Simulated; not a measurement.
# GaH2O (doublet): PBE, r2SCAN, PBE0, B3LYP, wB97M-V, B2PLYP, RPA-PBE over vertical spin and charge gaps, cc-pVTZ

Aim: run GaH2O (doublet) with these functionals over vertical spin and charge gaps, and hold them against the top wave-function level at the same points.

Computed with an electronic-structure code, Gaussian basis. Level: cc-pVTZ, all electrons in the functionals, frozen cores in the correlation of double hybrids and RPA.

The runs, in order: PBE, r2SCAN, PBE0, B3LYP, wB97M-V, B2PLYP, RPA-PBE, at charge 0, doublet; charge 0, quartet; charge 1, singlet; charge 1, triplet.

13 further runs of the same task are left out: 8 for a known fault of the program, 5 set aside as unsound or not needed.

## 1. What is computed

The geometry is a PBE0/def2-TZVP stationary point (not a proven minimum). No spin-orbit coupling is included. The filled d shell of Ga may be among the frozen orbitals whatever the setting's name suggests; the logs give the count.

4 atoms, charge 0, spin multiplicity 2.

Atoms are counted from 1 here; the program's logs count them from 0.

Bond lengths: O1–Ga2 1.795 Å, Ga2–H3 1.556 Å, Ga2–H4 1.556 Å. Angles: O1–Ga2–H3 114.9°, O1–Ga2–H4 114.9°, H3–Ga2–H4 130.2°.

No dispersion term is added; wB97M-V holds VV10 nonlocal correlation. B3LYP takes the VWN-RPA correlation.

The geometry shown and the zero of energy belong to the point charge 0, doublet. The yardstick, UCCSDT(Q), and other wave-function levels (R restricted, U unrestricted, valence and pair active spaces) come from earlier runs.

## 2. PBE, charge 0, doublet

in.yaml reads:

```yaml
crystal:
  periodic: [false, false, false]
  atoms:
    - {symbol: O, position_ang: [0.000000, 0.000000, 1.482333]}
    - {symbol: Ga, position_ang: [0.000000, 0.000000, -0.312174]}
    - {symbol: H, position_ang: [0.000000, -1.411154, -0.967676]}
    - {symbol: H, position_ang: [0.000000, 1.411154, -0.967676]}
basis:
  gaussian: {orbitals: cc-pVTZ}
magnetization: {spin_polarized: true, initial_magnetization: 1}
hamiltonian: {xc: {name: PBE}}
output: {orbitals: {seedname: orbitals}}
```

Started as:

```
$ dft run in.yaml --threads 2 --pin off --events-out ev --progress --plain --max-ram 24576MiB --backend cuda --devices 0, --max-vram 18GiB
```

Standard output, cut to the lines that bear on the results:

```text
Functional definition: PBE
  name "PBE"
  cite "Perdew, Burke & Ernzerhof, Phys. Rev. Lett. 77, 3865 (1996) doi:10.1103/PhysRevLett.77.3865"
  parent pbe
[...]
650 factors; their error is unknown
[...]
mean field -54447.10801318 eV, -2000.8943139092 hartree, gradient 3.0e-5 eV, S^2 0.754726; 4 other end points of the search recorded, 0 dependent functions left out
reference -54447.10805116 eV, -2000.8943153048 hartree; 21, 20 occupied and 80, 81 virtual orbitals, 650 factors
Total energy: -54447.10805116 eV, -2000.8943153048 hartree
```

Run time: 6.5 s. Hardware: 1 × H100 (card shared with other runs) with 2 threads of AMD EPYC 7R13, shared host; peak host memory 0.74 GiB.

From the report: ⟨S²⟩ of the determinant 0.755 (pure doublet: 0.75).

## 3. PBE, charge 0, quartet

Changes to in.yaml since step 2:

```diff
@@ -9,3 +9,3 @@
   gaussian: {orbitals: cc-pVTZ}
-magnetization: {spin_polarized: true, initial_magnetization: 1}
+magnetization: {spin_polarized: true, initial_magnetization: 3}
 hamiltonian: {xc: {name: PBE}}
```

Same command.

Standard output, cut to the lines that bear on the results:

```text
Functional definition: PBE
  name "PBE"
  cite "Perdew, Burke & Ernzerhof, Phys. Rev. Lett. 77, 3865 (1996) doi:10.1103/PhysRevLett.77.3865"
  parent pbe
[...]
650 factors; their error is unknown
[...]
mean field -54442.34957943 eV, -2000.7194446940 hartree, gradient 5.1e-6 eV, S^2 3.755391; 13 other end points of the search recorded, 0 dependent functions left out
reference -54442.34962199 eV, -2000.7194462581 hartree; 22, 19 occupied and 79, 82 virtual orbitals, 650 factors
Total energy: -54442.34962199 eV, -2000.7194462581 hartree
```

Wall time 7.5 s (1 × H100 (card shared with other runs) with 2 threads of AMD EPYC 7R13, shared host); peak host memory 0.75 GiB.

From the report: ⟨S²⟩ of the determinant 3.755 (pure quartet: 3.75).

From charge 0, doublet: +459.1 kJ/mol.

## 4. PBE, charge 1, singlet

Changes to in.yaml since step 3:

```diff
@@ -9,3 +9,4 @@
   gaussian: {orbitals: cc-pVTZ}
-magnetization: {spin_polarized: true, initial_magnetization: 3}
+total_charge: 1
+magnetization: {spin_polarized: true, initial_magnetization: 0}
 hamiltonian: {xc: {name: PBE}}
```

Started as:

```
$ dft run in.yaml --threads 1 --pin off --events-out ev --progress --plain --max-ram 4096MiB --backend cpu
```

Standard output, cut to the lines that bear on the results:

```text
Functional definition: PBE
  name "PBE"
  cite "Perdew, Burke & Ernzerhof, Phys. Rev. Lett. 77, 3865 (1996) doi:10.1103/PhysRevLett.77.3865"
  parent pbe
[...]
650 factors; their error is unknown
[...]
mean field -54436.07730487 eV, -2000.4889428556 hartree, gradient 1.3e-5 eV, S^2 0.843186; 26 other end points of the search recorded, 0 dependent functions left out
reference -54436.07734307 eV, -2000.4889442594 hartree; 20, 20 occupied and 81, 81 virtual orbitals, 650 factors
Total energy: -54436.07734307 eV, -2000.4889442594 hartree
```

Run time: 26 s. Hardware: 1 thread of AMD EPYC 7R13, shared host.

From the report: ⟨S²⟩ of the determinant 0.843 (pure singlet: 0.00). The determinant is far from a pure spin state, so its energy mixes those of several spin states (harmless only where they are near-degenerate, as at dissociation).

From charge 0, doublet: +1064.3 kJ/mol.

## 5. PBE, charge 1, triplet

Changes to in.yaml since step 4:

```diff
@@ -10,3 +10,3 @@
 total_charge: 1
-magnetization: {spin_polarized: true, initial_magnetization: 0}
+magnetization: {spin_polarized: true, initial_magnetization: 2}
 hamiltonian: {xc: {name: PBE}}
```

Started as:

```
$ dft run in.yaml --threads 2 --pin off --events-out ev --progress --plain --max-ram 24576MiB --backend cuda --devices 0, --max-vram 18GiB
```

Standard output, cut to the lines that bear on the results:

```text
Functional definition: PBE
  name "PBE"
  cite "Perdew, Burke & Ernzerhof, Phys. Rev. Lett. 77, 3865 (1996) doi:10.1103/PhysRevLett.77.3865"
  parent pbe
[...]
650 factors; their error is unknown
[...]
mean field -54436.31094317 eV, -2000.4975289046 hartree, gradient 2.3e-5 eV, S^2 2.007447; 12 other end points of the search recorded, 0 dependent functions left out
reference -54436.31098115 eV, -2000.4975303005 hartree; 21, 19 occupied and 80, 82 virtual orbitals, 650 factors
Total energy: -54436.31098115 eV, -2000.4975303005 hartree
```

Run time: 8.5 s. Hardware: 1 × H100 (card shared with other runs) with 2 threads of AMD EPYC 7R13, shared host; peak host memory 0.75 GiB.

From the report: ⟨S²⟩ of the determinant 2.007 (pure triplet: 2.00).

From charge 0, doublet: +1041.8 kJ/mol.

## 6. r2SCAN, charge 0, doublet

Changes to in.yaml since step 5:

```diff
@@ -9,5 +9,4 @@
   gaussian: {orbitals: cc-pVTZ}
-total_charge: 1
-magnetization: {spin_polarized: true, initial_magnetization: 2}
-hamiltonian: {xc: {name: PBE}}
-output: {orbitals: {seedname: orbitals}}
+magnetization: {spin_polarized: true, initial_magnetization: 1}
+hamiltonian: {xc: {name: r2SCAN}}
+output: {forces: true}
```

Launched as before.

Standard output:

```text
Functional definition: r2SCAN
  name "r2SCAN"
  cite "Furness, Kaplan, Ning, Perdew & Sun, J. Phys. Chem. Lett. 11, 8208 (2020) doi:10.1021/acs.jpclett.0c02405"
  cite "Furness, Kaplan, Ning, Perdew & Sun, J. Phys. Chem. Lett. 11, 9248 (2020) doi:10.1021/acs.jpclett.0c03077"
  parent r2scan
  parameter k0 = 0.174
  parameter k1 = 0.065
  parameter a1 = 4.9479
  exchange = r2scan_x(k0 = k0, k1 = k1, a1 = a1)
  correlation = r2scan_c
650 factors; their error is unknown
mean field evaluation 1: about -54445.2053 eV, gradient 5.1e1 eV
mean field evaluation 2: about -54261.1346 eV, gradient 1.3e2 eV
mean field evaluation 4: about -54451.8593 eV, gradient 3.1e1 eV
mean field evaluation 8: about -54456.1253 eV, gradient 1.3e-1 eV
mean field evaluation 16: about -54456.1137 eV, gradient 9.8e-4 eV
mean field -54456.11374729 eV, -2001.2252685333 hartree, gradient 2.3e-5 eV, S^2 0.757211; 1 other end points of the search recorded, 0 dependent functions left out
the calculation of the forces begins
reference -54456.11376251 eV, -2001.2252690928 hartree; 21, 20 occupied and 80, 81 virtual orbitals, 650 factors
Total energy: -54456.11376251 eV, -2001.2252690928 hartree
Atom 0 at     0.000000     0.000000     1.482333 Å, force    -0.000000    -0.000000    -0.233661 eV/Å
Atom 1 at     0.000000     0.000000    -0.312174 Å, force     0.000000     0.000000     0.142068 eV/Å
Atom 2 at     0.000000    -1.411154    -0.967676 Å, force    -0.000000     0.116926     0.045797 eV/Å
Atom 3 at     0.000000     1.411154    -0.967676 Å, force    -0.000000    -0.116926     0.045797 eV/Å
Dipole moment:    -0.000000     0.000000    -0.409330 e Å
```

Wall time 5.5 s (1 × H100 (card shared with other runs) with 2 threads of AMD EPYC 7R13, shared host); peak host memory 0.76 GiB.

From the report: ⟨S²⟩ of the determinant 0.757 (pure doublet: 0.75).

## 7. r2SCAN, charge 0, quartet

Changes to in.yaml since step 6:

```diff
@@ -9,3 +9,3 @@
   gaussian: {orbitals: cc-pVTZ}
-magnetization: {spin_polarized: true, initial_magnetization: 1}
+magnetization: {spin_polarized: true, initial_magnetization: 3}
 hamiltonian: {xc: {name: r2SCAN}}
```

The command is unchanged.

Standard output:

```text
Functional definition: r2SCAN
  name "r2SCAN"
  cite "Furness, Kaplan, Ning, Perdew & Sun, J. Phys. Chem. Lett. 11, 8208 (2020) doi:10.1021/acs.jpclett.0c02405"
  cite "Furness, Kaplan, Ning, Perdew & Sun, J. Phys. Chem. Lett. 11, 9248 (2020) doi:10.1021/acs.jpclett.0c03077"
  parent r2scan
  parameter k0 = 0.174
  parameter k1 = 0.065
  parameter a1 = 4.9479
  exchange = r2scan_x(k0 = k0, k1 = k1, a1 = a1)
  correlation = r2scan_c
650 factors; their error is unknown
mean field evaluation 1: about -54450.3921 eV, gradient 1.9e1 eV
mean field evaluation 2: about -54449.5436 eV, gradient 2.4e1 eV
mean field evaluation 4: about -54451.3361 eV, gradient 2.6e0 eV
mean field evaluation 8: about -54451.3556 eV, gradient 1.3e-1 eV
mean field evaluation 16: about -54451.3450 eV, gradient 3.4e-4 eV
mean field evaluation 32: about -54451.2577 eV, gradient 4.3e0 eV
mean field -54451.34501841 eV, -2001.0500209792 hartree, gradient 1.6e-5 eV, S^2 3.762215; 2 other end points of the search recorded, 0 dependent functions left out
the calculation of the forces begins
reference -54451.34503535 eV, -2001.0500216018 hartree; 22, 19 occupied and 79, 82 virtual orbitals, 650 factors
Total energy: -54451.34503535 eV, -2001.0500216018 hartree
Atom 0 at     0.000000     0.000000     1.482333 Å, force    -0.000000    -0.000000     2.151518 eV/Å
Atom 1 at     0.000000     0.000000    -0.312174 Å, force     0.000000    -0.000000    -1.839420 eV/Å
Atom 2 at     0.000000    -1.411154    -0.967676 Å, force    -0.000000    -0.059243    -0.156049 eV/Å
Atom 3 at     0.000000     1.411154    -0.967676 Å, force    -0.000000     0.059243    -0.156049 eV/Å
Dipole moment:    -0.000000     0.000000     0.006377 e Å
```

Run time: 7 s. Hardware: 1 × H100 (card shared with other runs) with 2 threads of AMD EPYC 7R13, shared host; peak host memory 0.76 GiB.

From the report: ⟨S²⟩ of the determinant 3.762 (pure quartet: 3.75).

From charge 0, doublet: +460.1 kJ/mol.

## 8. r2SCAN, charge 1, singlet

Changes to in.yaml since step 7:

```diff
@@ -9,4 +9,4 @@
   gaussian: {orbitals: cc-pVTZ}
-magnetization: {spin_polarized: true, initial_magnetization: 3}
+total_charge: 1
+magnetization: {spin_polarized: true, initial_magnetization: 0}
 hamiltonian: {xc: {name: r2SCAN}}
-output: {forces: true}
```

Started as:

```
$ dft run in.yaml --threads 1 --pin off --events-out ev --progress --plain --max-ram 4096MiB --backend cpu
```

Standard output, cut to the lines that bear on the results:

```text
Functional definition: r2SCAN
  name "r2SCAN"
  cite "Furness, Kaplan, Ning, Perdew & Sun, J. Phys. Chem. Lett. 11, 8208 (2020) doi:10.1021/acs.jpclett.0c02405"
  cite "Furness, Kaplan, Ning, Perdew & Sun, J. Phys. Chem. Lett. 11, 9248 (2020) doi:10.1021/acs.jpclett.0c03077"
  parent r2scan
[...]
650 factors; their error is unknown
[...]
mean field -54444.91694239 eV, -2000.8137935425 hartree, gradient 5.0e-6 eV, S^2 0.967197; 18 other end points of the search recorded, 0 dependent functions left out
reference -54444.91695631 eV, -2000.8137940542 hartree; 20, 20 occupied and 81, 81 virtual orbitals, 650 factors
Total energy: -54444.91695631 eV, -2000.8137940542 hartree
```

It took 52 s on 1 thread of AMD EPYC 7R13, shared host.

From the report: ⟨S²⟩ of the determinant 0.967 (pure singlet: 0.00). The determinant is far from a pure spin state, so its energy mixes those of several spin states (harmless only where they are near-degenerate, as at dissociation).

From charge 0, doublet: +1080.3 kJ/mol.

## 9. r2SCAN, charge 1, triplet

Changes to in.yaml since step 8:

```diff
@@ -10,3 +10,4 @@
 total_charge: 1
-magnetization: {spin_polarized: true, initial_magnetization: 0}
+magnetization: {spin_polarized: true, initial_magnetization: 2}
 hamiltonian: {xc: {name: r2SCAN}}
+output: {forces: true}
```

Started as:

```
$ dft run in.yaml --threads 2 --pin off --events-out ev --progress --plain --max-ram 24576MiB --backend cuda --devices 0, --max-vram 18GiB
```

Standard output:

```text
Functional definition: r2SCAN
  name "r2SCAN"
  cite "Furness, Kaplan, Ning, Perdew & Sun, J. Phys. Chem. Lett. 11, 8208 (2020) doi:10.1021/acs.jpclett.0c02405"
  cite "Furness, Kaplan, Ning, Perdew & Sun, J. Phys. Chem. Lett. 11, 9248 (2020) doi:10.1021/acs.jpclett.0c03077"
  parent r2scan
  parameter k0 = 0.174
  parameter k1 = 0.065
  parameter a1 = 4.9479
  exchange = r2scan_x(k0 = k0, k1 = k1, a1 = a1)
  correlation = r2scan_c
650 factors; their error is unknown
mean field evaluation 1: about -54404.9108 eV, gradient 9.4e1 eV
mean field evaluation 2: about -54099.5259 eV, gradient 1.6e2 eV
mean field evaluation 4: about -54428.6154 eV, gradient 5.3e1 eV
mean field evaluation 8: about -54445.2389 eV, gradient 2.0e0 eV
mean field evaluation 16: about -54445.2453 eV, gradient 1.8e-3 eV
mean field evaluation 32: about -54444.5405 eV, gradient 1.5e-1 eV
mean field -54445.24526336 eV, -2000.8258591157 hartree, gradient 1.4e-5 eV, S^2 2.016088; 4 other end points of the search recorded, 0 dependent functions left out
the calculation of the forces begins
reference -54445.24527697 eV, -2000.8258596158 hartree; 21, 19 occupied and 80, 82 virtual orbitals, 650 factors
Total energy: -54445.24527697 eV, -2000.8258596158 hartree
Atom 0 at     0.000000     0.000000     1.482333 Å, force    -0.000000    -0.000000     1.597613 eV/Å
Atom 1 at     0.000000     0.000000    -0.312174 Å, force     0.000000     0.000000    -1.360598 eV/Å
Atom 2 at     0.000000    -1.411154    -0.967676 Å, force    -0.000000    -0.195376    -0.118508 eV/Å
Atom 3 at     0.000000     1.411154    -0.967676 Å, force    -0.000000     0.195376    -0.118508 eV/Å
Dipole moment:    -0.000000     0.000000    -0.257997 e Å
```

It took 9 s on 1 × H100 (card shared with other runs) with 2 threads of AMD EPYC 7R13, shared host; peak host memory 0.77 GiB.

From the report: ⟨S²⟩ of the determinant 2.016 (pure triplet: 2.00).

From charge 0, doublet: +1048.6 kJ/mol.

## 10. PBE0, charge 0, doublet

Changes to in.yaml since step 9:

```diff
@@ -9,5 +9,4 @@
   gaussian: {orbitals: cc-pVTZ}
-total_charge: 1
-magnetization: {spin_polarized: true, initial_magnetization: 2}
-hamiltonian: {xc: {name: r2SCAN}}
-output: {forces: true}
+magnetization: {spin_polarized: true, initial_magnetization: 1}
+hamiltonian: {xc: {name: PBE0}}
+output: {forces: true, orbitals: {seedname: orbitals}}
```

Same command.

Standard output, cut to the lines that bear on the results:

```text
Functional definition: PBE0
  name "PBE0"
  cite "Adamo & Barone, J. Chem. Phys. 110, 6158 (1999) doi:10.1063/1.478522"
  cite "Perdew, Burke & Ernzerhof, Phys. Rev. Lett. 77, 3865 (1996) doi:10.1103/PhysRevLett.77.3865"
  parent pbe
[...]
687 factors; their error is unknown
[...]
mean field -54448.20136958 eV, -2000.9344940157 hartree, gradient 2.2e-5 eV, S^2 0.755396; 2 other end points of the search recorded, 0 dependent functions left out
[...]
Total energy: -54448.20139794 eV, -2000.9344950580 hartree
Atom 0 at     0.000000     0.000000     1.482333 Å, force    -0.000000     0.000000    -0.050881 eV/Å
Atom 1 at     0.000000     0.000000    -0.312174 Å, force     0.000000    -0.000000     0.031377 eV/Å
Atom 2 at     0.000000    -1.411154    -0.967676 Å, force    -0.000000     0.023259     0.009752 eV/Å
Atom 3 at     0.000000     1.411154    -0.967676 Å, force    -0.000000    -0.023259     0.009752 eV/Å
Dipole moment:    -0.000000     0.000000    -0.410823 e Å
```

It took 6.5 s on 1 × H100 (card shared with other runs) with 2 threads of AMD EPYC 7R13, shared host; peak host memory 0.77 GiB.

From the report: ⟨S²⟩ of the determinant 0.755 (pure doublet: 0.75).

## 11. PBE0, charge 0, quartet

Changes to in.yaml since step 10:

```diff
@@ -9,3 +9,3 @@
   gaussian: {orbitals: cc-pVTZ}
-magnetization: {spin_polarized: true, initial_magnetization: 1}
+magnetization: {spin_polarized: true, initial_magnetization: 3}
 hamiltonian: {xc: {name: PBE0}}
```

The command is unchanged.

Standard output, cut to the lines that bear on the results:

```text
Functional definition: PBE0
  name "PBE0"
  cite "Adamo & Barone, J. Chem. Phys. 110, 6158 (1999) doi:10.1063/1.478522"
  cite "Perdew, Burke & Ernzerhof, Phys. Rev. Lett. 77, 3865 (1996) doi:10.1103/PhysRevLett.77.3865"
  parent pbe
[...]
687 factors; their error is unknown
[...]
mean field -54443.22338386 eV, -2000.7515564146 hartree, gradient 4.5e-5 eV, S^2 3.761759; 3 other end points of the search recorded, 0 dependent functions left out
[...]
Total energy: -54443.22341558 eV, -2000.7515575804 hartree
Atom 0 at     0.000000     0.000000     1.482333 Å, force    -0.000000     0.000000     2.222077 eV/Å
Atom 1 at     0.000000     0.000000    -0.312174 Å, force     0.000000    -0.000000    -1.961577 eV/Å
Atom 2 at     0.000000    -1.411154    -0.967676 Å, force    -0.000000    -0.153917    -0.130250 eV/Å
Atom 3 at     0.000000     1.411154    -0.967676 Å, force    -0.000000     0.153917    -0.130250 eV/Å
Dipole moment:    -0.000000     0.000000     0.027199 e Å
```

Wall time 6 s (1 × H100 (card shared with other runs) with 2 threads of AMD EPYC 7R13, shared host); peak host memory 0.76 GiB.

From the report: ⟨S²⟩ of the determinant 3.762 (pure quartet: 3.75).

From charge 0, doublet: +480.3 kJ/mol.

## 12. PBE0, charge 1, singlet

Changes to in.yaml since step 11:

```diff
@@ -9,4 +9,5 @@
   gaussian: {orbitals: cc-pVTZ}
-magnetization: {spin_polarized: true, initial_magnetization: 3}
+total_charge: 1
+magnetization: {spin_polarized: true, initial_magnetization: 0}
 hamiltonian: {xc: {name: PBE0}}
-output: {forces: true, orbitals: {seedname: orbitals}}
+output: {orbitals: {seedname: orbitals}}
```

Started as:

```
$ dft run in.yaml --threads 1 --pin off --events-out ev --progress --plain --max-ram 4096MiB --backend cpu
```

Standard output, cut to the lines that bear on the results:

```text
Functional definition: PBE0
  name "PBE0"
  cite "Adamo & Barone, J. Chem. Phys. 110, 6158 (1999) doi:10.1063/1.478522"
  cite "Perdew, Burke & Ernzerhof, Phys. Rev. Lett. 77, 3865 (1996) doi:10.1103/PhysRevLett.77.3865"
  parent pbe
[...]
687 factors; their error is unknown
[...]
mean field -54436.86900730 eV, -2000.5180373834 hartree, gradient 7.2e-6 eV, S^2 0.996088; 8 other end points of the search recorded, 0 dependent functions left out
reference -54436.86903565 eV, -2000.5180384251 hartree; 20, 20 occupied and 81, 81 virtual orbitals, 687 factors
Total energy: -54436.86903565 eV, -2000.5180384251 hartree
```

It took 16 s on 1 thread of AMD EPYC 7R13, shared host; peak memory 0.29 GiB.

From the report: ⟨S²⟩ of the determinant 0.996 (pure singlet: 0.00). The determinant is far from a pure spin state, so its energy mixes those of several spin states (harmless only where they are near-degenerate, as at dissociation).

From charge 0, doublet: +1093.4 kJ/mol.

## 13. PBE0, charge 1, triplet

Changes to in.yaml since step 12:

```diff
@@ -10,4 +10,4 @@
 total_charge: 1
-magnetization: {spin_polarized: true, initial_magnetization: 0}
+magnetization: {spin_polarized: true, initial_magnetization: 2}
 hamiltonian: {xc: {name: PBE0}}
-output: {orbitals: {seedname: orbitals}}
+output: {forces: true, orbitals: {seedname: orbitals}}
```

Started as:

```
$ dft run in.yaml --threads 2 --pin off --events-out ev --progress --plain --max-ram 24576MiB --backend cuda --devices 0, --max-vram 18GiB
```

Standard output, cut to the lines that bear on the results:

```text
Functional definition: PBE0
  name "PBE0"
  cite "Adamo & Barone, J. Chem. Phys. 110, 6158 (1999) doi:10.1063/1.478522"
  cite "Perdew, Burke & Ernzerhof, Phys. Rev. Lett. 77, 3865 (1996) doi:10.1103/PhysRevLett.77.3865"
  parent pbe
[...]
687 factors; their error is unknown
[...]
mean field -54437.25642956 eV, -2000.5322748887 hartree, gradient 2.2e-5 eV, S^2 2.015097; 5 other end points of the search recorded, 0 dependent functions left out
[...]
Total energy: -54437.25645788 eV, -2000.5322759295 hartree
Atom 0 at     0.000000     0.000000     1.482333 Å, force    -0.000000     0.000000     1.873700 eV/Å
Atom 1 at     0.000000     0.000000    -0.312174 Å, force     0.000000    -0.000000    -1.799246 eV/Å
Atom 2 at     0.000000    -1.411154    -0.967676 Å, force    -0.000000    -0.254750    -0.037227 eV/Å
Atom 3 at     0.000000     1.411154    -0.967676 Å, force    -0.000000     0.254750    -0.037227 eV/Å
Dipole moment:    -0.000000     0.000000    -0.201147 e Å
```

Wall time 8 s (1 × H100 (card shared with other runs) with 2 threads of AMD EPYC 7R13, shared host); peak host memory 0.77 GiB.

From the report: ⟨S²⟩ of the determinant 2.015 (pure triplet: 2.00).

From charge 0, doublet: +1056.0 kJ/mol.

(Continued in part 2 of 3.)
